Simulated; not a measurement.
# Si: a jump of Fe, part 2 of 4

How high is the barrier in Si when interstitial Fe hops to an equivalent place? Supercell of 16 sites with charge +1; relaxed ends, then a climbing-image band.

DFT PBEsol, scalar-relativistic, plane waves, PAW. The steps go on from the part before.

### Step 5. Relaxation repeated

File input.yaml:

```yaml
crystal:
  lattice:
    - [0.0, 2.7169171024, 2.7169171024]
    - [2.7169171024, 0.0, 2.7169171024]
    - [2.7169171024, 2.7169171024, 0.0]
  atoms:
    - { symbol: Si, position: [0.75, 0.75, 0.75] }
    - { symbol: Si, position: [0.5, 0.5, 0.5] }
basis:
  ecutwfc: 420
kpoints:
  mp_grid: { grid: [12, 12, 12] }
hamiltonian:
  xc: pbesol
scf:
  occupations: { method: gaussian, width: 0.02 }
output:
  forces: true
  stress: true
  eigenvalues: true
  write_density: true
  write_potential: true
  elf: true
  volumetric_format: npy
relax:
  adjacent_minimum: "off"
  f_tol: 0.005
  max_steps: 80
  cell: { stress_tol: 0.05 }
```

Launch:

```bash
dft run input.yaml --threads 4 --pin off --max-ram 10240MiB --backend cpu --events-out ev --progress --plain --runs-dir out
```

Standard output, shortened:

```text
Warning: RAYON_NUM_THREADS=4 ignored (pool sized by the plan → 4); use --threads N
[...]
Pseudopotentials: kind: paw
Pseudopotential: Si, paw, valence charge 4, recommended cutoff 420 eV (normal), Si.paw
Functional definition: PBEsol
[...]
Crystal: 2 atoms, lattice volume = 40.111 Å³
Basis set: ecut = 420 eV, 749 PW (Γ), exchange–correlation on 54×54×54 points (8 copies of the dense FFT grid, shifted against one another)
[...]
--- Relaxed structure (1 steps of the walk, 1 accepted, 1 SCFs on fresh bases) ---
  F+E_penalty+E_count = -1242.98496677 eV   max|allowed force component| = 4.626e-18 eV/Å   (the final SCF, on the basis selected at the relaxed cell)
  cell:  # Å, volume = 40.1106 Å³
    - [0.0, 2.7169171024, 2.7169171024]
    - [2.7169171024, 0.0, 2.7169171024]
    - [2.7169171024, 2.7169171024, 0.0]
  atoms:
    - { symbol: Si, position: [0.7500000000000001, 0.7500000000000001, 0.7500000000000001] }
    - { symbol: Si, position: [0.5000000000000001, 0.5000000000000001, 0.5000000000000001] }
```

Run time: 1.1 s. Hardware: 4 threads of AMD EPYC 7B13 (Zen 3), shared host; peak memory 0.36 GiB.

Step by step:

| step | E - E(step 1) (eV/cell) | largest force component (eV/Å) | pressure (GPa) | volume (Å³) |
| --- | --- | --- | --- | --- |
| 1 | 0.0000 | 0.0000 | -0.01 | 40.11 |
| 2 | 0.0000 | 0.0000 | -0.01 | 40.11 |

Step 1 is the start. Step 2 repeats the geometry before it on a plane-wave basis chosen anew for that cell, so its energy need not be comparable with the rows above.

Lengths and angles in the start's conventional setting:

|  | before | after | change |
| --- | --- | --- | --- |
| a (Å) | 5.434 | 5.434 | 0.0 % |
| b (Å) | 5.434 | 5.434 | 0.0 % |
| c (Å) | 5.434 | 5.434 | 0.0 % |
| volume (Å³/atom) | 20.06 | 20.06 | 0.0 % |
| shortest distance (Å) | 2.353 | 2.353 | 0.0 % |
| space group (0.01 Å) | Fd-3m | Fd-3m | same |

Forces and stress were held to the start's 48 operations: a distortion of lower symmetry was not tested.

The maps below are laid out on this run's own conventional cell (a, b, c = 5.434, 5.434, 5.434 Å).

Density in a lattice plane of the grid's cell (edges 5.43 and 5.43 Å, at 0.000 of the third edge), which holds Si.

Ten even steps from ' ' (0.02 e/Å³) to '@' (0.39 e/Å³):
```
        ..::--**%%@@##==::==##@@%%**--::..      
        ..::--**%%@@@@%%##%%@@@@%%**--::..      
    ....::::--++##%%@@@@@@@@@@%%##++--::::....  
::::::::::----==++**************++==----::::::::
------------------------------------------------
********++==----::::::::::::::::::----==++******
@@@@@@%%##++--::::....      ....::::--++##%%@@@@
##%%@@@@%%**--::..              ..::--**%%@@@@%%
::==##@@%%**--::..              ..::--**%%@@##==
  ::++%%%%**--::..              ..::--**%%%%++::
::==##@@%%**--::..              ..::--**%%@@##==
##%%@@@@%%**--::..              ..::--**%%@@@@%%
@@@@@@%%##++--::::....      ....::::--++##%%@@@@
********++==----::::::::::::::::::----==++******
------------------------------------------------
::::::::::----==++**************++==----::::::::
    ....::::--++##%%@@@@@@@@@@%%##++--::::....  
        ..::--**%%@@@@%%##%%@@@@%%**--::..      
        ..::--**%%@@##==::==##@@%%**--::..      
        ..::--**%%%%++::  ::++%%%%**--::..      
```
Columns run along the first of these edges and rows up along the second, over one cell in 24 and 20 even steps from the bottom left corner. Atoms in the plane (fractional): Si at (0.00, 0.50), Si at (0.50, 0.00).

ELF in the same plane.

Values, 12 rows by 12 columns:
```
0.03 0.06 0.19 0.53 0.74 0.55 0.30 0.55 0.74 0.53 0.19 0.06
0.15 0.19 0.30 0.53 0.75 0.74 0.64 0.74 0.75 0.53 0.30 0.19
0.48 0.53 0.53 0.48 0.53 0.53 0.48 0.53 0.53 0.48 0.53 0.53
0.64 0.74 0.75 0.53 0.30 0.19 0.15 0.19 0.30 0.53 0.75 0.74
0.30 0.55 0.74 0.53 0.19 0.06 0.03 0.06 0.19 0.53 0.74 0.55
0.54 0.30 0.64 0.48 0.15 0.03 0.02 0.03 0.15 0.48 0.64 0.30
0.30 0.55 0.74 0.53 0.19 0.06 0.03 0.06 0.19 0.53 0.74 0.55
0.64 0.74 0.75 0.53 0.30 0.19 0.15 0.19 0.30 0.53 0.75 0.74
0.48 0.53 0.53 0.48 0.53 0.53 0.48 0.53 0.53 0.48 0.53 0.53
0.15 0.19 0.30 0.53 0.75 0.74 0.64 0.74 0.75 0.53 0.30 0.19
0.03 0.06 0.19 0.53 0.74 0.55 0.30 0.55 0.74 0.53 0.19 0.06
0.02 0.03 0.15 0.48 0.64 0.30 0.54 0.30 0.64 0.48 0.15 0.03
```
Columns run along the first of these edges and rows up along the second, over one cell in 12 and 12 even steps from the bottom left corner. Atoms in the plane (fractional): Si at (0.00, 0.50), Si at (0.50, 0.00).

Both are smooth fields of the valence electrons: close to the nuclei they are not physical.

Maxima of ELF outside the ion cores: 0.95 on the Si–Si line, 1.0 Å from Si.

### Step 6. The defect cell, relaxed

The supercell's rows are 0 -2 2; 0 0 2; -2 0 2 in vectors of the relaxed cell. Atom 17 is the Fe that will move.

File input.yaml:

```yaml
crystal:
  lattice:
    - [0.0, 5.4338342048, -5.4338342048]
    - [5.4338342048, 5.4338342048, 0.0]
    - [5.4338342048, 0.0, -5.4338342048]
  atoms:
    - { symbol: Si, position: [0.125, 0.125, 0.125] }
    - { symbol: Si, position: [0.125, 0.625, 0.125] }
    - { symbol: Si, position: [0.625, 0.125, 0.125] }
    - { symbol: Si, position: [0.625, 0.625, 0.125] }
    - { symbol: Si, position: [0.125, 0.125, 0.625] }
    - { symbol: Si, position: [0.125, 0.625, 0.625] }
    - { symbol: Si, position: [0.625, 0.125, 0.625] }
    - { symbol: Si, position: [0.625, 0.625, 0.625] }
    - { symbol: Si, position: [0.25, 0.75, 0.25] }
    - { symbol: Si, position: [0.25, 0.25, 0.25] }
    - { symbol: Si, position: [0.75, 0.75, 0.25] }
    - { symbol: Si, position: [0.75, 0.25, 0.25] }
    - { symbol: Si, position: [0.25, 0.75, 0.75] }
    - { symbol: Si, position: [0.25, 0.25, 0.75] }
    - { symbol: Si, position: [0.75, 0.75, 0.75] }
    - { symbol: Si, position: [0.75, 0.25, 0.75] }
    - { symbol: Fe, position: [-0.016115937, 0.0092561418, 0.0156327398], spin: 4.0 }
total_charge: 1
basis:
  ecutwfc: 420
  xc_grid: 2
kpoints:
  mp_grid: { grid: [3, 3, 3], shift: [0.0, 0.0, 0.0] }
hamiltonian:
  xc: pbesol
scf:
  occupations: { method: gaussian, width: 0.02 }
output:
  forces: true
  stress: false
  eigenvalues: true
  populations: true
  write_density: true
  write_potential: true
  elf: true
  volumetric_format: npy
magnetization:
  spin_polarized: true
relax:
  adjacent_minimum: "off"
  f_tol: 0.02
  max_steps: 60
```

Launch:

```bash
dft run input.yaml --threads 4 --pin off --max-ram 10240MiB --backend cpu --events-out ev --progress --plain --runs-dir out
```

Standard output, shortened:

```text
Warning: RAYON_NUM_THREADS=4 ignored (pool sized by the plan → 4); use --threads N
[...]
[... 2 set-up lines as earlier in the session ...]
Pseudopotential: Fe, paw, valence charge 16, recommended cutoff 420 eV (normal), Fe.paw
[... 1 set-up line as earlier in the session ...]
[...]
Crystal: 17 atoms, lattice volume = 320.885 Å³
[...]
relax step   4: F+E_penalty+E_count = -14398.36383344 eV  Δ(F+E_penalty+E_count) = -5.015e-3 eV  max|allowed force component| = 8.889e-2 eV/Å  Δτ_max = 0.0624 Å  (7 SCF iters, dr2 threshold 1.26e-6 eV, accepted)
[...]
spin=Collinear: Kerker preconditioning applied to the charge; magnetization (m = ρ↑ − ρ↓) channel mixes plain (no charge-response kernel on spin).
SCF iter   2: F=—  HF=-14398.365316 eV  |F-HF|=—  |Δ(HF+E_count)|=   7.31e-3  Δρ=1.16e-3 (↑8.97e-4 ↓1.16e-3)  dr2=1.93e-3  dr2_m=2.69e-3  M=2.923 μB ∫|m|=3.190 μB  β_m=0.65  ethr=1.35e-5  ⟨swp⟩=2.1  Hψ=3108  notcnv=0  defer=375
```

[end of part 2 of 4]
